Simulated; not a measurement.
# LiZn: stress in a strained cell

Aim: deform LiZn (zz strain of +1 %) and compute stress, forces and field gradients with LAPW, PAW and all-electron datasets made for the crystal.

Computed with an electronic-structure code (DFT LDA, scalar-relativistic, unless a step's input says otherwise).

**1. The structure to begin with**

The structure is cubic, space group Fd-3m (No. 227). Conventional cell: a = 6.222 Å, b = 6.222 Å, c = 6.222 Å, α = 90.00°, β = 90.00°, γ = 90.00°. Around Li (site symmetry -43m) lie 4 Li at 2.69 Å and 4 Zn at 2.69 Å. Zn (site symmetry -43m) is surrounded by 4 Li at 2.69 Å and 4 Zn at 2.69 Å.

Structure file:

```
CELL_PARAMETERS angstrom
0.00000 3.11100 3.11100
3.11100 0.00000 3.11100
3.11100 3.11100 0.00000
ATOMIC_POSITIONS crystal
Li 0.50000 0.50000 0.50000
Li 0.75000 0.75000 0.75000
Zn 0.00000 0.00000 0.00000
Zn 0.25000 0.25000 0.25000
```

Atoms are numbered in the order of the input: Li1, Li2, Zn3, Zn4.

**2. The deformed structure**

Space group Fd-3m before, I4_1/amd after.

**3. Full-potential LAPW**

Input file input.yaml:

```yaml
crystal:
  lattice:
    - [0.0, 3.111, 3.14211]
    - [3.111, 0.0, 3.14211]
    - [3.111, 3.111, 0.0]
  atoms:
    - { symbol: Li, position: [0.5, 0.5, 0.5] }
    - { symbol: Li, position: [0.75, 0.75, 0.75] }
    - { symbol: Zn, position: [0.0, 0.0, 0.0] }
    - { symbol: Zn, position: [0.25, 0.25, 0.25] }
kpoints:
  mp_grid: { grid: [9, 9, 9] }
  band_path:
    path:
      - [0.0, 0.0, 0.0]
      - [0.0, 0.5, 0.5]
      - [0.25, 0.75, 0.5]
      - [0.0, 0.5, 0.0]
      - [0.0, 0.0, 0.0]
      - [0.5, 0.5, 0.0]
      - [0.3725370062, 0.6274629938, 0.0]
      - [-0.3725370062, 0.3725370062, 0.0]
      - [0.0, 0.0, 0.0]
    npoints: 5
scf:
  occupations: { method: fermi_dirac, width: 0.08 }
hamiltonian:
  xc: lda
  pseudopotentials: { kind: all_electron, lapw: { basis_error: 0.0005 } }
output:
  forces: true
  stress: true
  eigenvalues: true
```

Command:

```
$ dft run input.yaml --threads 1 --pin off --max-ram 4096MiB --backend cpu --events-out ev --progress --plain --runs-dir out
```

What it wrote (excerpt; [...] marks lines left out):

```text
LAPW: plane waves up to 8.525 Å⁻¹, error target 5.0e-4 eV per atom; small_component_spin mean_spin; Li in spheres of 1.352 Å, 3 of its electrons in bands, Dirac shells []; Zn in spheres of 1.352 Å, 20 of its electrons in bands, Dirac shells []
[...]
Pseudopotentials: kind: all_electron
Pseudopotential: Li, LAPW, valence charge 3, Koelling and Harmon's equation, gaussian nucleus
Pseudopotential: Zn, LAPW, valence charge 20, Koelling and Harmon's equation, gaussian nucleus
Functional definition: SPW92
[...]
Crystal: 4 atoms, lattice volume = 60.821 Å³
Basis set: ecut = 276.89999869070317 eV, 617 PW (Γ), exchange–correlation at level 2
Bands: 28, of which v1, the nominal top of the filled ones, is band 23 counted from 1 (22 counted from 0)
Symmetry: 16 space group operations
Space group: I41/amd (ITA 141), of the structure as read, at distance tolerance 3.9e-5 Å
k-points: 75 of 729
[...]
SCF iter   1: F=—  HF=-98005.443595 eV  |F-HF|=—  |Δ(HF+E_count)|=         —  Δρ=1.98e-2  dr2=4.02e-1  ethr=8.74e-4  ⟨swp⟩=2.1  Hψ=13819  notcnv=0
[...]
SCF iter   9: F=-98004.800430 eV  HF=-98004.800430 eV  |F-HF|=5.17e-8  |Δ(HF+E_count)|=   3.57e-8  Δρ=3.52e-6  dr2=9.09e-9  ethr=2.74e-10  ⟨swp⟩=2.0  Hψ=5951  notcnv=0
[...]
NSCF: frozen V_eff on 41 k-points
SCF converged after 9 iterations
Free energy (F): -98004.800430 eV
[...]
E sigma→0 (E₀):  -98004.788577 eV
Entropy (-TS):   -0.023706 eV (-5.927 meV/atom)
Fermi energy:    7.231476 eV
[...]
--- Forces (eV/Å), atoms counted from 1 ---
  atom   1  Li    -0.00000000     0.00000000     0.00000000
  atom   2  Li     0.00000000     0.00000000     0.00000000
  atom   3  Zn    -0.00000000    -0.00000000     0.00000000
  atom   4  Zn     0.00000000     0.00000000     0.00000000
[...]
--- Stress (GPa, compression-positive) ---
       -5.855726       0.000000       0.000000
        0.000000      -5.855726       0.000000
        0.000000       0.000000      -6.110671
  P = ⅓ Tr σ = -5.9407 GPa (-59.407 kbar)
--- Band table (eV; the first three rows and the last of 75) ---
[...]
```

Wall time 54 s (1 thread of Arm Neoverse V1, shared host); peak memory 0.58 GiB.

Read from it: pressure -5.94 GPa; no gap.

**4. PAW on the default files**

Input file input.yaml:

```yaml
crystal:
  lattice:
    - [0.0, 3.111, 3.14211]
    - [3.111, 0.0, 3.14211]
    - [3.111, 3.111, 0.0]
  atoms:
    - { symbol: Li, position: [0.5, 0.5, 0.5] }
    - { symbol: Li, position: [0.75, 0.75, 0.75] }
    - { symbol: Zn, position: [0.0, 0.0, 0.0] }
    - { symbol: Zn, position: [0.25, 0.25, 0.25] }
kpoints:
  mp_grid: { grid: [9, 9, 9] }
scf:
  occupations: { method: fermi_dirac, width: 0.08 }
hamiltonian:
  xc: lda
  pseudopotentials: { kind: paw }
output:
  forces: true
  stress: true
  eigenvalues: true
  efg: { contact_densities: true }
  write_density: true
  write_potential: true
  elf: true
  volumetric_format: npy
```

Command:

```
$ dft run input.yaml --threads 1 --pin off --max-ram 4096MiB --backend cpu --events-out ev --progress --plain --runs-dir out
```

What it wrote:

```text
Engine: dft
Pseudopotentials: kind: paw
Pseudopotential: Li, paw, valence charge 3, recommended cutoff 420 eV (normal)
Pseudopotential: Zn, paw, valence charge 12, recommended cutoff 420 eV (normal)
[... 1 set-up line as earlier in the session ...]
  exchange = slater_x
  correlation = pw_c
Crystal: 4 atoms, lattice volume = 60.821 Å³
Basis set: ecut = 420 eV, 1243 PW (Γ)
Bands: 19, of which v1, the nominal top of the filled ones, is band 15 counted from 1 (14 counted from 0)
[... 2 set-up lines as earlier in the session ...]
k-points: 75 of 729
Non-local potential: Li, projectors of the file, l = 0: 3, l = 1: 2, l = 2: 1
Non-local potential: Zn, projectors of the file, l = 0: 2, l = 1: 2, l = 2: 3, l = 3: 1
PAW form: soft (Blöchl's): semilocal exchange-correlation on the pseudo side does not see the compensation charge
PAW frozen core: Zn, regenerated for the run's functional, and the local potential with it (the file was generated under x = pbe(κ = 0.804, μ = 0.2195149727645171), c = pbe(β = 0.06672455060314922))
PAW one-centre angular grid: Li, 110 points (default); XC on 64 Gauss nodes
PAW one-centre angular grid: Zn, 590 points (default); XC on 64 Gauss nodes
Initial density: superposition of atomic densities (neutral atoms: chi_scale 0, normalization atom), corrected by the library's trained network
Initial wavefunctions: pseudopotential atomic-orbital guess
Functional: x = slater, c = lda
SCF iter   1: F=—  HF=-6896.590869 eV  |F-HF|=—  |Δ(HF+E_count)|=         —  Δρ=5.35e-3  dr2=9.88e-3  ethr=1.77e-3  ⟨swp⟩=5.8  Hψ=6359  notcnv=0
preconditioner: auto → Kerker (q_TF=auto, 2.425 Å⁻¹)  [metal: Δε(μ)=0.032 eV  Ē_g=9.768 eV  σ=0.080 eV  W_gap=0.10  n_scr=14 (ndim 8)  ℏωp=24.3 eV  f_vac=0.000  D(μ)=1.14/eV (n_scr^D=8)]
SCF iter   2: F=—  HF=-6896.581542 eV  |F-HF|=—  |Δ(HF+E_count)|=   9.33e-3  Δρ=2.53e-3  dr2=4.06e-3  ethr=3.29e-5  ⟨swp⟩=2.3  Hψ=3163  notcnv=0
SCF iter   3: F=—  HF=-6896.579341 eV  |F-HF|=—  |Δ(HF+E_count)|=   2.20e-3  Δρ=1.72e-3  dr2=8.64e-4  ethr=1.35e-5  ⟨swp⟩=2.0  Hψ=2589  notcnv=0
SCF iter   4: F=—  HF=-6896.578886 eV  |F-HF|=—  |Δ(HF+E_count)|=   4.55e-4  Δρ=4.46e-4  dr2=2.95e-4  ethr=2.88e-6  ⟨swp⟩=2.0  Hψ=2219  notcnv=0
SCF iter   5: F=—  HF=-6896.578777 eV  |F-HF|=—  |Δ(HF+E_count)|=   1.09e-4  Δρ=9.45e-5  dr2=1.38e-5  ethr=9.84e-7  ⟨swp⟩=2.2  Hψ=1819  notcnv=0
SCF iter   6: F=—  HF=-6896.578773 eV  |F-HF|=—  |Δ(HF+E_count)|=   3.97e-6  Δρ=3.26e-5  dr2=6.85e-7  ethr=4.59e-8  ⟨swp⟩=2.6  Hψ=2284  notcnv=0
SCF iter   7: F=-6896.578773 eV  HF=-6896.578773 eV  |F-HF|=6.40e-9  |Δ(HF+E_count)|=   7.95e-8  Δρ=9.36e-6  dr2=3.47e-8  ethr=3.33e-10  ⟨swp⟩=6.3  Hψ=9458  notcnv=0
SCF 1 converged in 7 iterations: F = -6896.578773 eV  dr2 = 3.47e-8
SCF converged after 7 iterations
Free energy (F): -6896.578773 eV
Harris-Foulkes:  -6896.578773 eV  (|F-HF|=6.40e-9)
Internal energy: -6896.555077 eV  (E = F + TS)
E sigma→0 (E₀):  -6896.566925 eV
Entropy (-TS):   -0.023695 eV (-5.924 meV/atom)
Fermi energy:    5.883540 eV
--- Per-component energies (eV) ---
  E_band       = -162.817225
  E_kinetic    = 306.218436
  E_local      = -3943.015964  (includes V_loc(G=0)·N_el)
  E_nonlocal   = 1158.508775
  E_hartree    = 1628.341830
  E_xc         = -292.639985
  E_vxc        = -135.000223  (∫ρ·V_xc dr)
  E_paw        = -3541.809351  (= ΣΔE_a)
  E_vpaw       = -806.200662  (= ΣTr[D̂ρ^β])
  E_aug_tail   = -0.000689  (compensation charges beyond the density's cutoff)
  E_ewald      = -2215.272412
  E_core_change = 3.114283  (= ΣΔE_core)
  E_smearing   = -0.023695  (= −TS)
  E_closure    = 0.000000  (closes the sum)
  Σ components = -6896.578773   (vs F -6896.578773, Δ=0.00e0)
--- Forces (eV/Å), atoms counted from 1 ---
  atom   1  Li    -0.00000000     0.00000000     0.00000000
  atom   2  Li    -0.00000000     0.00000000     0.00000000
  atom   3  Zn    -0.00000000     0.00000000     0.00000000
  atom   4  Zn    -0.00000000     0.00000000     0.00000000
  max |Σ_I F_I| component: 8.33e-17 eV/Å
--- Stress (GPa, compression-positive) ---
       -5.858956       0.000000       0.000000
        0.000000      -5.858956      -0.000000
        0.000000       0.000000      -6.114538
  P = ⅓ Tr σ = -5.9441 GPa (-59.441 kbar)
--- PAW observables at the nuclei: V_zz in 10²¹ V/m², potentials from the cell's mean, atoms counted from 1 ---
  atom   1  Li V_zz =    +0.004790   η = 0.0000   by run symmetry: allowed
            electrostatic potential = -166.979382 V   contact ρ = 91.484830 e/Å³
  atom   2  Li V_zz =    +0.004790   η = 0.0000   by run symmetry: allowed
            electrostatic potential = -166.979382 V   contact ρ = 91.484830 e/Å³
  atom   3  Zn V_zz =    -0.018519   η = 0.0000   by run symmetry: allowed
            electrostatic potential = -3940.436891 V   contact ρ = 165761.701535 e/Å³
  atom   4  Zn V_zz =    -0.018519   η = 0.0000   by run symmetry: allowed
            electrostatic potential = -3940.436891 V   contact ρ = 165761.701535 e/Å³
--- Band table (eV; the first three rows and the last of 75) ---
  k-point 0: bands = ["-39.1863", "-39.1346", "-1.6271", "-1.4077", "-1.4077", "-1.4033", "-1.3894", "-1.3849", "-1.0309", "-1.0241", "-1.0241", "-0.8537", "-0.8490", "9.2349", "9.2349", "9.2613", "9.3549", "9.3549", "9.4057"]
  k-point 1: bands = ["-39.1851", "-39.1357", "-1.5342", "-1.4347", "-1.4335", "-1.4014", "-1.3518", "-1.3500", "-1.0312", "-1.0268", "-1.0054", "-0.8523", "-0.8485", "7.2606", "8.5278", "8.5310", "9.7961", "10.2565", "10.2797"]
  k-point 2: bands = ["-39.1819", "-39.1389", "-1.4512", "-1.4487", "-1.4067", "-1.3386", "-1.3204", "-1.3195", "-1.0275", "-1.0246", "-0.8515", "-0.8503", "-0.8417", "5.3220", "7.9929", "8.0155", "9.4848", "10.1311", "10.2449"]
  k-point 74: bands = ["-39.1610", "-39.1594", "-1.4720", "-1.4271", "-1.4246", "-1.3664", "-1.1123", "-1.1043", "-1.0939", "-1.0654", "-0.8357", "-0.8222", "1.7360", "1.8609", "4.6646", "5.1269", "8.5206", "9.1150", "15.1565"]
```

It took 9.4 s on 1 thread of Arm Neoverse V1, shared host; peak memory 0.39 GiB.

Result: pressure -5.94 GPa; no gap.

The fields are shown in the conventional cell of this run's space group, carried over from its grid by interpolation.

Density in a lattice plane of the grid's cell (edges 4.40 and 6.28 Å, at 0.000 of the third edge), which holds Li and Zn.

Values in e/Å³, 12 rows by 8 columns:
```
 4.57  0.95  0.24  0.23  0.30  0.23  0.24  0.95
 0.30  0.23  0.24  0.95  4.55  0.95  0.24  0.23
 0.11  0.12  0.27  3.70 44.36  3.70  0.27  0.12
 0.07  0.09  0.19  0.95  4.57  0.95  0.19  0.09
 1.12  0.14  0.11  0.20  0.30  0.20  0.11  0.14
 9.33  0.87  0.07  0.09  0.12  0.09  0.07  0.87
 1.12  0.12  0.06  0.07  0.07  0.07  0.06  0.12
 0.07  0.07  0.06  0.12  1.12  0.12  0.06  0.07
 0.11  0.09  0.07  0.86  9.32  0.86  0.07  0.09
 0.30  0.20  0.11  0.14  1.12  0.14  0.11  0.20
 4.57  0.95  0.19  0.09  0.07  0.09  0.19  0.95
45.62  3.72  0.27  0.12  0.11  0.12  0.27  3.72
```
Columns run along the first of these edges and rows up along the second, over one cell in 8 and 12 even steps from the bottom left corner. Atoms in the plane (fractional): Li at (0.00, 0.50), Li at (0.50, 0.25), Zn at (0.00, 0.00), Zn at (0.50, 0.75).

ELF in the same plane.

Values, 12 rows by 8 columns:
```
0.05 0.17 0.31 0.29 0.24 0.29 0.31 0.17
0.24 0.28 0.31 0.17 0.05 0.17 0.31 0.28
0.40 0.41 0.26 0.06 0.00 0.06 0.26 0.41
0.13 0.27 0.30 0.18 0.05 0.18 0.30 0.27
0.44 0.05 0.31 0.28 0.24 0.28 0.31 0.05
0.94 0.35 0.17 0.39 0.40 0.39 0.17 0.35
0.45 0.05 0.16 0.19 0.13 0.19 0.16 0.05
0.13 0.19 0.16 0.05 0.44 0.05 0.16 0.19
0.40 0.39 0.17 0.35 0.94 0.35 0.17 0.39
0.24 0.28 0.31 0.05 0.43 0.05 0.31 0.28
0.05 0.18 0.30 0.27 0.13 0.27 0.30 0.18
0.00 0.06 0.26 0.41 0.40 0.41 0.26 0.06
```
Columns run along the first of these edges and rows up along the second, over one cell in 8 and 12 even steps from the bottom left corner. Atoms in the plane (fractional): Li at (0.00, 0.50), Li at (0.50, 0.25), Zn at (0.00, 0.00), Zn at (0.50, 0.75).

Both are smooth fields of the valence electrons: close to the nuclei they are not physical.

**5. All-electron PAW on datasets made for the crystal**

input.yaml, as its differences from that of step 4:

```diff
@@ -16,3 +16,3 @@
   xc: lda
-  pseudopotentials: { kind: paw }
+  pseudopotentials: { kind: all_electron, datasets: crystal }
 output:
@@ -22,5 +22 @@
   efg: { contact_densities: true }
-  write_density: true
-  write_potential: true
-  elf: true
-  volumetric_format: npy
```

Command:

```
$ dft run input.yaml --threads 1 --pin off --max-ram 4096MiB --backend cpu --events-out ev --progress --plain --runs-dir out
```

What it wrote (excerpt; [...] marks lines left out):

```text
[...]
[... 1 set-up line as earlier in the session ...]
Pseudopotential: Li, paw, valence charge 1, recommended cutoff 240 eV (normal), Koelling and Harmon's equation, gaussian nucleus
Pseudopotential: Zn, paw, valence charge 12, recommended cutoff 240 eV (normal), Koelling and Harmon's equation, gaussian nucleus
[... 1 set-up line as earlier in the session ...]
[...]
Crystal: 4 atoms, lattice volume = 60.821 Å³
Basis set: ecut = 240 eV, 531 PW (Γ)
Bands: 17, of which v1, the nominal top of the filled ones, is band 13 counted from 1 (12 counted from 0)
[... 2 set-up lines as earlier in the session ...]
k-points: 75 of 729
[...]
SCF iter   1: F=—  HF=-98005.310397 eV  |F-HF|=—  |Δ(HF+E_count)|=         —  Δρ=3.89e-2  dr2=1.24e0  ethr=4.95e-3  ⟨swp⟩=3.0  Hψ=6912  notcnv=0
[...]
        0.000000       0.000000      -6.107926
  P = ⅓ Tr σ = -5.9381 GPa (-59.381 kbar)
--- PAW observables at the nuclei: V_zz in 10²¹ V/m², potentials from the cell's mean, atoms counted from 1 ---
  atom   1  Li V_zz =    +0.002766   η = 0.0000   by run symmetry: allowed
            electrostatic potential = -166.636074 V   contact ρ = 91.491754 e/Å³
  atom   2  Li V_zz =    +0.002766   η = 0.0000   by run symmetry: allowed
            electrostatic potential = -166.636074 V   contact ρ = 91.491754 e/Å³
  atom   3  Zn V_zz =    -0.019975   η = 0.0000   by run symmetry: allowed
            electrostatic potential = -3937.120718 V   contact ρ = 165830.308283 e/Å³
  atom   4  Zn V_zz =    -0.019975   η = 0.0000   by run symmetry: allowed
            electrostatic potential = -3937.120718 V   contact ρ = 165830.308283 e/Å³
--- Band table (eV; the first three rows and the last of 75) ---
  k-point 0: bands = ["-0.2810", "-0.0448", "-0.0448", "-0.0404", "-0.0267", "-0.0221", "0.3328", "0.3396", "0.3396", "0.5107", "0.5153", "10.5823", "10.5823", "10.6087", "10.7033"]
[...]
```

Wall time 19 s (1 thread of Arm Neoverse V1, shared host); peak memory 0.5 GiB.

Read from it: pressure -5.94 GPa; no gap.

**6. Side by side**

Stress (GPa, compression positive):

```
          method     xx     yy     zz    yz    xz    xy
            LAPW  -5.86  -5.86  -6.11  0.00  0.00  0.00
             PAW  -5.86  -5.86  -6.11  0.00  0.00  0.00
crystal datasets  -5.85  -5.85  -6.11  0.00  0.00  0.00
```

```
          method  pressure (GPa)  Vzz Li1 (10²¹ V/m²)  Vzz Zn3 (10²¹ V/m²)  SCF cycles, all passes
            LAPW           -5.94                    –                    –                       9
             PAW           -5.94                 0.00                -0.02                       7
crystal datasets           -5.94                 0.00                -0.02                      10
```

**7. Summary of results**

```
                                 quantity                                              value
                                 pressure  LAPW -5.94, PAW -5.94, crystal datasets -5.94 GPa
largest shear or deviatoric stress (LAPW)                                           0.17 GPa
```

**Reading.** The largest part of the stress beyond the pressure is 0.17 GPa in size, in the zz component; the atoms are carried along and not relaxed. No run of the undeformed cell stands beside it, so the pressure holds what the given cell had before the change. PAW: stress within 0.01 GPa of LAPW. Crystal datasets: stress within 0.01 GPa of LAPW.
